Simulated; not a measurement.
# ZrSiRu: structure and electronic properties, part 2 of 4

The task, for ZrSiRu: relax cell and atoms and see whether it has a gap, which orbitals make up the states near it and how charge is shared.

DFT r2SCAN, scalar-relativistic, plane waves, PAW. The steps go on from the part before.

### 3 Coarse relaxation

Input file input.yaml:

```yaml
crystal:
  lattice:
    - [6.6838, 0.0, 0.0]
    - [-3.3419, 5.7883405938, 0.0]
    - [0.0, 0.0, 3.6717]
  atoms:
    - { symbol: Zr, position: [0.58, 0.0, 0.5] }
    - { symbol: Zr, position: [0.42, 0.42, 0.5] }
    - { symbol: Zr, position: [0.0, 0.58, 0.5] }
    - { symbol: Si, position: [0.0, 0.0, 0.5] }
    - { symbol: Si, position: [0.3333333333, 0.6666666667, 0.0] }
    - { symbol: Si, position: [0.6666666667, 0.3333333333, 0.0] }
    - { symbol: Ru, position: [0.248, 0.0, 0.0] }
    - { symbol: Ru, position: [0.752, 0.752, 0.0] }
    - { symbol: Ru, position: [0.0, 0.248, 0.0] }
basis:
  ecutwfc: 500
kpoints:
  mp_grid: { grid: [6, 6, 6] }
hamiltonian:
  xc: r2scan
scf:
  occupations: { method: gaussian, width: 0.1 }
output:
  forces: true
  stress: true
  eigenvalues: true
relax:
  adjacent_minimum: "off"
  f_tol: 0.05
  max_steps: 80
  cell: { stress_tol: 0.5 }
```

On the command line:

```bash
dft run input.yaml --threads 2 --pin off --max-ram 5120MiB --backend cpu --events-out ev --progress --plain --runs-dir out
```

Standard output:

```text
Warning: RAYON_NUM_THREADS=2 ignored (pool sized by the plan → 2); use --threads N
Engine: dft, x86_64-unknown-linux-gnu
Pseudopotentials: kind: paw
Pseudopotential: Zr, paw, valence charge 12, recommended cutoff 500 eV (meta_gga), Zr.paw
Pseudopotential: Si, paw, valence charge 4, recommended cutoff 500 eV (meta_gga), Si.paw
Pseudopotential: Ru, paw, valence charge 16, recommended cutoff 500 eV (meta_gga), Ru.paw
Functional definition: r2SCAN
  parameter k0 = 0.174
  parameter k1 = 0.065
  parameter a1 = 4.9479
  exchange = r2scan_x(k0 = k0, k1 = k1, a1 = a1)
  correlation = r2scan_c
Crystal: 9 atoms, lattice volume = 142.051 Å³
Basis set: ecut = 500 eV, 3589 PW (Γ), exchange–correlation on 200×200×108 points (64 copies of the dense FFT grid, shifted against one another)
Bands: 58, of which v1, the nominal top of the filled ones, is band 48 counted from 1 (47 counted from 0)
Symmetry: 12 space group operations
Space group: P-62m (ITA 189), of the structure as read, at distance tolerance 5.2e-5 Å
k-points: 28 of 216 (time reversal used)
Non-local potential: Zr, projectors of the file, l = 0: 3, l = 1: 2, l = 2: 2, l = 3: 2
Non-local potential: Si, projectors of the file, l = 0: 2, l = 1: 2, l = 2: 2
Non-local potential: Ru, projectors of the file, l = 0: 3, l = 1: 2, l = 2: 2, l = 3: 1
PAW form: soft (Blöchl's): semilocal exchange-correlation on the pseudo side does not see the compensation charge
PAW frozen core: Zr, regenerated for the run's functional (the file was generated under x = pbe(κ = 0.804, μ = 0.2195149727645171), c = pbe(β = 0.06672455060314922))
PAW frozen core: Si, regenerated for the run's functional (the file was generated under x = pbe(κ = 0.804, μ = 0.2195149727645171), c = pbe(β = 0.06672455060314922))
PAW frozen core: Ru, regenerated for the run's functional (the file was generated under x = pbe(κ = 0.804, μ = 0.2195149727645171), c = pbe(β = 0.06672455060314922))
PAW one-centre angular grid: Zr, 590 points (default); XC on 160 Gauss nodes
PAW one-centre angular grid: Si, 302 points (default); XC on 160 Gauss nodes
PAW one-centre angular grid: Ru, 590 points (default); XC on 160 Gauss nodes
Initial density: superposition of atomic densities (neutral atoms: chi_scale 0, normalization atom), corrected by the library's trained network
Initial wavefunctions: pseudopotential atomic-orbital guess
Functional: x = r2scan, c = r2scan; τ floored in thin density (d = 2e-4 eV/Å³)
SCF iter   1: F=—  HF=-32183.240702 eV  |F-HF|=—  |Δ(HF+E_count)|=         —  Δρ=1.13e-2  dr2=3.79e-1  dr2_τ=9.35e-2  ethr=1.77e-3  ⟨swp⟩=5.8  Hψ=5675  notcnv=0  defer=1
preconditioner: auto → Kerker (q_TF=auto, 2.556 Å⁻¹)  [metal: Δε(μ)=0.053 eV  Ē_g=5.576 eV  σ=0.100 eV  W_gap=0.29  n_scr=44 (ndim 8)  ℏωp=21.6 eV  f_vac=0.000  D(μ)=2.51/eV (n_scr^D=8)]
SCF iter   2: F=—  HF=-32183.332509 eV  |F-HF|=—  |Δ(HF+E_count)|=   9.18e-2  Δρ=6.20e-3  dr2=4.25e-2  dr2_τ=1.24e-2  ethr=3.95e-4  ⟨swp⟩=3.0  Hψ=3038  notcnv=0  defer=63
SCF iter   3: F=—  HF=-32183.331631 eV  |F-HF|=—  |Δ(HF+E_count)|=   8.78e-4  Δρ=2.87e-3  dr2=1.76e-2  dr2_τ=7.11e-4  ethr=4.43e-5  ⟨swp⟩=2.4  Hψ=2878  notcnv=0  defer=63
SCF iter   4: F=—  HF=-32183.329924 eV  |F-HF|=—  |Δ(HF+E_count)|=   1.71e-3  Δρ=6.30e-4  dr2=4.53e-4  dr2_τ=3.88e-5  ethr=1.84e-5  ⟨swp⟩=2.8  Hψ=2890  notcnv=0  defer=63
SCF iter   5: F=—  HF=-32183.330003 eV  |F-HF|=—  |Δ(HF+E_count)|=   7.89e-5  Δρ=2.28e-4  dr2=1.78e-4  dr2_τ=9.42e-6  ethr=4.72e-7  ⟨swp⟩=2.0  Hψ=2281  notcnv=0  defer=63
SCF iter   6: F=—  HF=-32183.330004 eV  |F-HF|=—  |Δ(HF+E_count)|=   1.06e-6  Δρ=3.60e-5  dr2=2.57e-6  dr2_τ=9.19e-8  ethr=1.85e-7  ⟨swp⟩=2.1  Hψ=2012  notcnv=0  defer=63
SCF iter   7: F=—  HF=-32183.330065 eV  |F-HF|=—  |Δ(HF+E_count)|=   6.11e-5  Δρ=1.08e-5  dr2=2.15e-7  dr2_τ=5.59e-9  ethr=2.67e-9  ⟨swp⟩=2.0  Hψ=2890  notcnv=0  defer=63
SCF iter   8: F=-32183.330065 eV  HF=-32183.330065 eV  |F-HF|=2.20e-9  |Δ(HF+E_count)|=   9.20e-8  Δρ=2.74e-6  dr2=1.39e-8  dr2_τ=1.39e-9  ethr=1.04e-10  ⟨swp⟩=9.8  Hψ=6412  notcnv=0
SCF 1 converged in 8 iterations: F = -32183.330065 eV  dr2 = 1.39e-8
relax step   1: F+E_penalty+E_count = -32183.33006529 eV  Δ(F+E_penalty+E_count) = +0.000e0 eV  max|allowed force component| = 6.511e-1 eV/Å  Δτ_max = 0.0000 Å  P = +0.905 GPa  Ω = 142.051 Å³  (8 SCF iters, dr2 threshold 1.00e-7 eV, accepted)
Crystal: 9 atoms, lattice volume = 143.733 Å³
Basis set: ecut = 500 eV, 3577 PW (Γ), exchange–correlation on 200×200×108 points (64 copies of the dense FFT grid, shifted against one another)
Initial density: handed on by an earlier stage of this run
Initial wavefunctions: those handed on with the density
iter 1 solved again at ethr=2.15e-4 eV; its pass at ethr=3.10e-3 eV (dr2=2.06e-1 eV) is discarded
SCF iter   1: F=—  HF=-32182.324289 eV  |F-HF|=—  |Δ(HF+E_count)|=         —  Δρ=9.85e-3  dr2=2.11e-1  dr2_τ=2.12e0  ethr=2.15e-4  ⟨swp⟩=1.2  Hψ=7638  notcnv=0
preconditioner: auto → Kerker (q_TF=auto, 2.551 Å⁻¹)  [metal: Δε(μ)=0.020 eV  Ē_g=5.455 eV  σ=0.100 eV  W_gap=0.11  n_scr=44 (ndim 8)  ℏωp=21.5 eV  f_vac=0.000  D(μ)=2.48/eV (n_scr^D=8)]
SCF iter   2: F=—  HF=-32183.292359 eV  |F-HF|=—  |Δ(HF+E_count)|=   9.68e-1  Δρ=5.61e-3  dr2=4.71e-2  dr2_τ=3.39e-3  ethr=2.15e-4  ⟨swp⟩=2.0  Hψ=3248  notcnv=0
SCF iter   3: F=—  HF=-32183.290323 eV  |F-HF|=—  |Δ(HF+E_count)|=   2.04e-3  Δρ=2.40e-3  dr2=2.08e-2  dr2_τ=1.40e-3  ethr=4.90e-5  ⟨swp⟩=2.2  Hψ=2348  notcnv=0
SCF iter   4: F=—  HF=-32183.288539 eV  |F-HF|=—  |Δ(HF+E_count)|=   1.78e-3  Δρ=8.08e-4  dr2=1.04e-3  dr2_τ=1.49e-4  ethr=2.16e-5  ⟨swp⟩=2.1  Hψ=2042  notcnv=0
SCF iter   5: F=—  HF=-32183.288454 eV  |F-HF|=—  |Δ(HF+E_count)|=   8.56e-5  Δρ=4.34e-4  dr2=3.17e-4  dr2_τ=1.67e-5  ethr=1.08e-6  ⟨swp⟩=2.0  Hψ=2112  notcnv=0
SCF iter   6: F=—  HF=-32183.288486 eV  |F-HF|=—  |Δ(HF+E_count)|=   3.25e-5  Δρ=1.04e-4  dr2=1.59e-5  dr2_τ=6.87e-7  ethr=3.30e-7  ⟨swp⟩=2.0  Hψ=2274  notcnv=0
SCF iter   7: F=—  HF=-32183.288488 eV  |F-HF|=—  |Δ(HF+E_count)|=   2.16e-6  Δρ=2.59e-5  dr2=1.21e-6  dr2_τ=7.32e-8  ethr=1.66e-8  ⟨swp⟩=2.0  Hψ=2286  notcnv=0
SCF iter   8: F=-32183.288488 eV  HF=-32183.288488 eV  |F-HF|=5.93e-8  |Δ(HF+E_count)|=   2.57e-8  Δρ=6.75e-6  dr2=1.15e-7  dr2_τ=6.09e-9  ethr=9.37e-10  ⟨swp⟩=5.9  Hψ=6736  notcnv=0
SCF 2 converged in 8 iterations: F = -32183.288488 eV  dr2 = 1.15e-7
relax step   2: F+E_penalty+E_count = -32183.28848838 eV  Δ(F+E_penalty+E_count) = +4.158e-2 eV  max|allowed force component| = 5.917e-1 eV/Å  Δτ_max = 0.0628 Å  P = -0.657 GPa  Ω = 143.733 Å³  energy of the carried Pulay correction = -8.771e-4 eV  (8 SCF iters, dr2 threshold 9.00e-7 eV, rejected (line search))
Crystal: 9 atoms, lattice volume = 143.178 Å³
Basis set: ecut = 500 eV, 3613 PW (Γ), exchange–correlation on 200×200×108 points (64 copies of the dense FFT grid, shifted against one another)
iter 1 solved again at ethr=4.92e-5 eV; its pass at ethr=3.10e-3 eV (dr2=4.72e-2 eV) is discarded
SCF iter   1: F=—  HF=-32183.125469 eV  |F-HF|=—  |Δ(HF+E_count)|=         —  Δρ=4.83e-3  dr2=4.85e-2  dr2_τ=4.84e-1  ethr=4.92e-5  ⟨swp⟩=1.5  Hψ=7706  notcnv=0
preconditioner: auto → Kerker (q_TF=auto, 2.552 Å⁻¹)  [metal: Δε(μ)=0.039 eV  Ē_g=5.455 eV  σ=0.100 eV  W_gap=0.21  n_scr=44 (ndim 8)  ℏωp=21.5 eV  f_vac=0.000  D(μ)=1.77/eV (n_scr^D=6)]
SCF iter   2: F=—  HF=-32183.383407 eV  |F-HF|=—  |Δ(HF+E_count)|=   2.58e-1  Δρ=2.65e-3  dr2=8.87e-3  dr2_τ=8.36e-4  ethr=4.92e-5  ⟨swp⟩=2.0  Hψ=3229  notcnv=0
SCF iter   3: F=—  HF=-32183.383360 eV  |F-HF|=—  |Δ(HF+E_count)|=   4.76e-5  Δρ=1.19e-3  dr2=4.19e-3  dr2_τ=3.39e-4  ethr=9.24e-6  ⟨swp⟩=2.1  Hψ=2217  notcnv=0
SCF iter   4: F=—  HF=-32183.383070 eV  |F-HF|=—  |Δ(HF+E_count)|=   2.90e-4  Δρ=3.35e-4  dr2=2.50e-4  dr2_τ=1.88e-5  ethr=4.36e-6  ⟨swp⟩=2.3  Hψ=2058  notcnv=0
SCF iter   5: F=—  HF=-32183.383053 eV  |F-HF|=—  |Δ(HF+E_count)|=   1.74e-5  Δρ=1.79e-4  dr2=6.18e-5  dr2_τ=3.45e-6  ethr=2.60e-7  ⟨swp⟩=2.0  Hψ=2243  notcnv=0
SCF iter   6: F=—  HF=-32183.383054 eV  |F-HF|=—  |Δ(HF+E_count)|=   1.56e-6  Δρ=4.70e-5  dr2=2.87e-6  dr2_τ=1.33e-7  ethr=6.44e-8  ⟨swp⟩=2.0  Hψ=2289  notcnv=0
SCF iter   7: F=—  HF=-32183.383111 eV  |F-HF|=—  |Δ(HF+E_count)|=   5.71e-5  Δρ=1.16e-5  dr2=2.71e-7  dr2_τ=1.77e-8  ethr=2.99e-9  ⟨swp⟩=2.0  Hψ=2949  notcnv=0
SCF iter   8: F=—  HF=-32183.383111 eV  |F-HF|=—  |Δ(HF+E_count)|=   1.14e-8  Δρ=3.75e-6  dr2=2.81e-8  dr2_τ=1.41e-9  ethr=2.82e-10  ⟨swp⟩=2.0  Hψ=2300  notcnv=0
SCF iter   9: F=-32183.383111 eV  HF=-32183.383111 eV  |F-HF|=2.69e-10  |Δ(HF+E_count)|=  3.06e-10  Δρ=1.10e-6  dr2=1.35e-9  dr2_τ=1.43e-10  ethr=9.37e-12  ⟨swp⟩=4.8  Hψ=6043  notcnv=0
SCF 3 converged in 9 iterations: F = -32183.383111 eV  dr2 = 1.35e-9
relax step   3: F+E_penalty+E_count = -32183.38311130 eV  Δ(F+E_penalty+E_count) = -5.305e-2 eV  max|allowed force component| = 4.150e-2 eV/Å  Δτ_max = 0.0324 Å  P = -0.556 GPa  Ω = 143.178 Å³  energy of the carried Pulay correction = -5.889e-4 eV  (9 SCF iters, accepted)
Crystal: 9 atoms, lattice volume = 142.671 Å³
iter 1 solved again at ethr=2.89e-6 eV; its pass at ethr=3.10e-3 eV (dr2=2.77e-3 eV) is discarded
SCF iter   1: F=—  HF=-32183.379471 eV  |F-HF|=—  |Δ(HF+E_count)|=         —  Δρ=1.02e-3  dr2=2.65e-3  dr2_τ=7.41e-3  ethr=2.89e-6  ⟨swp⟩=2.1  Hψ=6869  notcnv=0
preconditioner: auto → Kerker (q_TF=auto, 2.554 Å⁻¹)  [metal: Δε(μ)=0.062 eV  Ē_g=5.484 eV  σ=0.100 eV  W_gap=0.32  n_scr=44 (ndim 8)  ℏωp=21.5 eV  f_vac=0.000  D(μ)=1.75/eV (n_scr^D=6)]
SCF iter   2: F=—  HF=-32183.384210 eV  |F-HF|=—  |Δ(HF+E_count)|=   4.74e-3  Δρ=5.01e-4  dr2=4.42e-4  dr2_τ=1.64e-4  ethr=2.76e-6  ⟨swp⟩=2.0  Hψ=2515  notcnv=0
SCF iter   3: F=—  HF=-32183.384254 eV  |F-HF|=—  |Δ(HF+E_count)|=   4.44e-5  Δρ=2.38e-4  dr2=5.86e-5  dr2_τ=2.97e-6  ethr=4.61e-7  ⟨swp⟩=1.6  Hψ=1733  notcnv=0
SCF iter   4: F=—  HF=-32183.384258 eV  |F-HF|=—  |Δ(HF+E_count)|=   3.91e-6  Δρ=5.40e-5  dr2=5.29e-6  dr2_τ=4.23e-7  ethr=6.10e-8  ⟨swp⟩=2.0  Hψ=2805  notcnv=0
SCF iter   5: F=-32183.384258 eV  HF=-32183.384258 eV  |F-HF|=3.40e-8  |Δ(HF+E_count)|=   2.72e-7  Δρ=1.18e-5  dr2=2.12e-7  dr2_τ=1.28e-8  ethr=9.37e-10  ⟨swp⟩=5.8  Hψ=6764  notcnv=0
SCF 4 converged in 5 iterations: F = -32183.384258 eV  dr2 = 2.12e-7
relax step   4: F+E_penalty+E_count = -32183.38425789 eV  Δ(F+E_penalty+E_count) = -1.147e-3 eV  max|allowed force component| = 1.684e-2 eV/Å  Δτ_max = 0.0054 Å  P = +0.160 GPa  Ω = 142.671 Å³  energy of the carried Pulay correction = -3.244e-4 eV  (5 SCF iters, dr2 threshold 9.00e-7 eV, accepted)
Initial wavefunctions: pseudopotential atomic-orbital guess (no wavefunctions were taken with the density)
iter 1 solved again at ethr=3.14e-7 eV; its pass at ethr=3.10e-3 eV (dr2=3.01e-4 eV) is discarded
SCF iter   1: F=—  HF=-32183.384413 eV  |F-HF|=—  |Δ(HF+E_count)|=         —  Δρ=9.91e-5  dr2=5.21e-7  dr2_τ=4.55e-7  ethr=3.14e-7  ⟨swp⟩=3.0  Hψ=9453  notcnv=0
preconditioner: auto → Kerker (q_TF=auto, 2.554 Å⁻¹)  [metal: Δε(μ)=0.059 eV  Ē_g=5.485 eV  σ=0.100 eV  W_gap=0.30  n_scr=44 (ndim 8)  ℏωp=21.5 eV  f_vac=0.000  D(μ)=1.74/eV (n_scr^D=6)]
SCF iter   2: F=—  HF=-32183.384535 eV  |F-HF|=—  |Δ(HF+E_count)|=   1.22e-4  Δρ=5.04e-5  dr2=1.86e-7  dr2_τ=8.56e-7  ethr=5.43e-10  ⟨swp⟩=2.2  Hψ=2988  notcnv=0
SCF iter   3: F=-32183.384560 eV  HF=-32183.384560 eV  |F-HF|=4.97e-8  |Δ(HF+E_count)|=   2.49e-5  Δρ=2.94e-6  dr2=8.55e-9  dr2_τ=2.38e-9  ethr=9.37e-12  ⟨swp⟩=4.4  Hψ=7478  notcnv=0
SCF 5 converged in 3 iterations: F = -32183.384560 eV  dr2 = 8.55e-9
relax step   5: F+E_penalty+E_count = -32183.38455995 eV  Δ(F+E_penalty+E_count) = -3.021e-4 eV  max|allowed force component| = 1.696e-2 eV/Å  Δτ_max = 0.0000 Å  P = +0.160 GPa  Ω = 142.671 Å³  stress off target by 2.27e-1 GPa  SCF on the basis re-selected at this cell (its energy is not comparable with the rows above)  (3 SCF iters)
basis re-selected at this cell: Δ(F+E_penalty+E_count) = -3.021e-4 eV, ΔP = +0.001 GPa vs the last step (what re-selecting the basis moved, of the pressure what is left beyond the Pulay correction that the steps carried, after the strain that the cell walked since its last selection, with what the two solves' SCF thresholds leave and, on support functions, any second-order correction that the steps lacked; it is no measure of the basis error at this ecutwfc). This SCF's stress stands 2.27e-1 GPa from its target on what of the cell is left free (relax.cell.stress_tol is 5.00e-1 GPa) and its largest allowed force component is 1.70e-2 eV/Å (relax.f_tol is 5.00e-2 eV/Å): within both
SCF converged after 3 iterations
Free energy (F): -32183.384560 eV
Harris-Foulkes:  -32183.384560 eV  (|F-HF|=4.97e-8)
Internal energy: -32183.375841 eV  (E = F + TS)
E sigma→0 (E₀):  -32183.380200 eV
Entropy (-TS):   -0.008719 eV (-0.969 meV/atom)
Fermi energy:    16.783341 eV
--- Per-component energies (eV) ---
  E_band       = -619.759821
  E_kinetic    = 2676.192554
  E_local      = -7212.776010  (includes V_loc(G=0)·N_el)
  E_nonlocal   = 1338.516477
  E_hartree    = 2505.052124
  E_xc         = -1183.174673
  E_vxc        = -1596.687198  (∫ρ·V_xc dr)
  E_paw        = -20908.228298  (= ΣΔE_a)
  E_vpaw       = -935.610010  (= ΣTr[D̂ρ^β])
  E_aug_tail   = 0.000294  (compensation charges beyond the density's cutoff)
  E_vtau       = 100.497893  (kinetic-family band-sum trace: ∫τ·v_τ [+ j·A + Jᵃ·Aᵃ] dr)
  E_ewald      = -9397.301919
  E_core_change = -1.656391  (= ΣΔE_core)
  E_smearing   = -0.008719  (= −TS)
  E_closure    = 0.000000  (closes the sum)
  Σ components = -32183.384560   (vs F -32183.384560, Δ=0.00e0)
--- Forces (eV/Å), atoms counted from 1 ---
  atom   1  Zr    -0.01696010     0.00000000     0.00000000
  atom   2  Zr     0.00848005     0.01468788    -0.00000000
  atom   3  Zr     0.00848005    -0.01468788     0.00000000
  atom   4  Si    -0.00000000    -0.00000000    -0.00000000
  atom   5  Si    -0.00000000    -0.00000000    -0.00000000
  atom   6  Si    -0.00000000     0.00000000     0.00000000
  atom   7  Ru    -0.00303628     0.00000000     0.00000000
  atom   8  Ru     0.00151814     0.00262950    -0.00000000
  atom   9  Ru     0.00151814    -0.00262950     0.00000000
  max |Σ_I F_I| component: 1.14e-16 eV/Å
--- Stress (GPa, compression-positive) ---
        0.227285       0.000000       0.000000
        0.000000       0.227285      -0.000000
        0.000000      -0.000000       0.026657
  P = ⅓ Tr σ = 0.1604 GPa (1.604 kbar)
--- Band table (eV; the first three rows and the last of 28) ---
  k-point 0: bands = ["-57.9856", "-57.9578", "-57.9578", "-33.8903", "-33.8624", "-33.8624", "-27.4680", "-27.2934", "-27.2934", "-27.1663", "-27.1663", "-27.1522", "-27.1347", "-27.1168", "-27.1168", "-11.4553", "-11.3386", "-11.3386", "-11.2256", "-11.2114", "-11.1856", "-11.1856", "-11.1095", "-11.1095", "5.8802", "7.5924", "8.6294", "11.4359", "11.4359", "11.7961", "11.8742", "11.8742", "12.4442", "13.1917", "13.1917", "13.2247", "13.9550", "13.9550", "14.0134", "14.1702", "14.1702", "14.7013", "14.7013", "15.0996", "15.0996", "16.5217", "16.9037", "17.0098", "17.0098", "17.2115", "17.3417", "17.9214", "17.9214", "18.5930", "18.5930", "19.2336", "19.3872", "19.7290"]
  k-point 1: bands = ["-57.9853", "-57.9576", "-57.9576", "-33.8883", "-33.8597", "-33.8597", "-27.4672", "-27.2939", "-27.2939", "-27.1657", "-27.1657", "-27.1573", "-27.1342", "-27.1225", "-27.1225", "-11.4476", "-11.3325", "-11.3325", "-11.2743", "-11.2243", "-11.2243", "-11.2091", "-11.1059", "-11.1059", "6.2238", "7.7453", "8.4871", "11.7035", "11.7035", "11.7092", "12.1227", "12.1227", "12.3644", "13.2430", "13.2430", "13.2788", "13.5775", "13.5775", "13.8392", "13.8392", "13.8831", "14.6966", "14.6966", "15.4663", "15.5100", "15.5100", "16.5246", "17.4481", "17.4481", "17.4870", "17.6400", "17.8342", "17.8342", "18.5774", "18.5774", "18.8069", "19.2569", "19.2569"]
  k-point 2: bands = ["-57.9848", "-57.9572", "-57.9572", "-33.8842", "-33.8544", "-33.8544", "-27.4656", "-27.2951", "-27.2951", "-27.1677", "-27.1646", "-27.1646", "-27.1341", "-27.1341", "-27.1331", "-11.4321", "-11.3701", "-11.3204", "-11.3204", "-11.3005", "-11.3005", "-11.2044", "-11.0986", "-11.0986", "7.0788", "8.0672", "8.2155", "11.5243", "11.7740", "12.1463", "12.1463", "12.2650", "12.2650", "12.9253", "12.9253", "13.3945", "13.6514", "13.9211", "13.9211", "14.0734", "14.0734", "14.6266", "14.6266", "14.9060", "15.7259", "15.7259", "15.8464", "16.7868", "17.1061", "17.1061", "17.5006", "18.3493", "18.3493", "18.5097", "18.5097", "18.8848", "18.8848", "19.0823"]
  k-point 27: bands = ["-57.9845", "-57.9571", "-57.9571", "-33.8667", "-33.8667", "-33.8523", "-27.4640", "-27.2945", "-27.2945", "-27.1772", "-27.1662", "-27.1662", "-27.1377", "-27.1377", "-27.1312", "-11.3738", "-11.3738", "-11.3462", "-11.3346", "-11.3346", "-11.2777", "-11.1828", "-11.1828", "-11.1359", "7.6681", "8.2287", "8.2287", "10.4153", "11.5646", "11.5646", "12.6670", "12.7780", "12.7780", "13.1173", "13.1173", "13.3398", "14.0102", "14.2487", "14.2487", "14.4143", "14.5590", "14.5590", "14.7310", "14.8809", "14.8809", "15.4081", "15.4081", "15.7329", "16.1066", "16.1066", "17.3864", "18.8445", "19.2712", "19.3922", "19.3922", "19.4009", "19.4009", "20.4117"]
--- Relaxed structure (4 steps of the walk, 3 accepted, 1 SCFs on fresh bases) ---
  F+E_penalty+E_count = -32183.38455995 eV   max|allowed force component| = 1.696e-2 eV/Å   (the final SCF, on the basis selected at the relaxed cell)
  cell:  # Å, volume = 142.6710 Å³
    - [6.682664757477972, -1.6447166975533026e-34, -5.608699464968661e-19]
    - [-3.341332378738986, 5.787357444950898, 2.804349732484329e-19]
    - [-3.081100844661884e-19, -7.905746747527215e-35, 3.688974891280728]
  atoms:
    - { symbol: Zr, position: [0.585469403613549, -4.4363432850921846e-35, 0.5] }
    - { symbol: Zr, position: [0.41453059638645107, 0.414530596386451, 0.5] }
    - { symbol: Zr, position: [2.3052935890687175e-20, 0.585469403613549, 0.5] }
    - { symbol: Si, position: [-1.1174703461135737e-19, 0.0, 0.5] }
    - { symbol: Si, position: [0.33333333333333337, 0.6666666666666667, -1.8957412463014097e-35] }
    - { symbol: Si, position: [0.6666666666666667, 0.33333333333333337, 1.2037062152420224e-35] }
    - { symbol: Ru, position: [0.24339667874139853, -5.545429106365232e-36, 1.5505526607701104e-19] }
    - { symbol: Ru, position: [0.7566033212586016, 0.7566033212586016, -7.75276330385055e-20] }
    - { symbol: Ru, position: [1.3877787807814457e-17, 0.24339667874139853, -7.75276330385055e-20] }
```

Wall time 77 s (2 threads of Intel Xeon Platinum 8488C (Sapphire Rapids), shared host); peak memory 0.83 GiB.

Relaxation path:

```
step  E - E(step 1) (eV/cell)  largest force component (eV/Å)  pressure (GPa)  volume (Å³)
   1                   0.0000                          0.6511            0.91       142.05
   2                   0.0416                          0.5917           -0.66       143.73
   3                  -0.0530                          0.0415           -0.56       143.18
   4                  -0.0542                          0.0168            0.16       142.67
   5                  -0.0545                          0.0170            0.16       142.67
```

Step 1 is the start. Step 5 repeats the geometry before it on a plane-wave basis chosen anew for that cell, so its energy need not be comparable with the rows above. Step 2 was tried and not accepted.

|  | before | after | change |
| --- | --- | --- | --- |
| a (Å) | 6.684 | 6.683 | 0.0 % |
| b (Å) | 6.684 | 6.683 | 0.0 % |
| c (Å) | 3.672 | 3.689 | +0.5 % |
| volume (Å³/atom) | 15.78 | 15.85 | +0.4 % |
| shortest distance (Å) | 2.473 | 2.459 | -0.6 % |
| space group (0.01 Å) | P-62m | P-62m | same |

The run keeps the 12 symmetry operations of the start, so it could not have lowered the symmetry.

(Continued in part 3 of 4.)
